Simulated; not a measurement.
# MoPd: the effect of functional

Crystal: MoPd.

```xyz
2
Lattice="2.7369 0.0000 0.0000 -1.3684 2.3702 0.0000 0.0000 0.0000 4.4732" Properties=species:S:1:pos:R:3 pbc="T T T"
Pd    0.0000    1.5801    0.0000
Mo    1.3684    0.7901    2.2366
```

The cell comes from a database or a generator and needn't be the stable form of this composition.

The cell isn't the ideal one: volume scaled by 0.94.

Alike in all runs:

| Quantity | Value |
| --- | --- |
| Program | unnamed code |
| Task | single point |
| Potentials or basis | all-electron LAPW, scalar-relativistic |
| Cutoff | 270 eV (chosen from the basis error) |
| Basis error allowed | 0.001 eV/atom |
| k mesh | 11 × 11 × 6 |
| Occupations | fermi-dirac, width 0.05 eV |
| Spin | no spin polarisation |

| functional | pressure (GPa) |
| --- | --- |
| LDA | -1.3 |
| PBEsol | ? |
| r2SCAN | 9.0 |

Problem. What does the run with functional PBEsol give?

Solution. Pressure 4.1 GPa.

Wall-clock times with 2 atoms in the input: PBEsol single point, 54 s; LDA single point, 59 s; r2SCAN single point, 66 s. They ran on one thread of Intel Xeon at 2.7 GHz. This isn't a like-for-like benchmark. The hosts were shared with other jobs. The program was a development build.
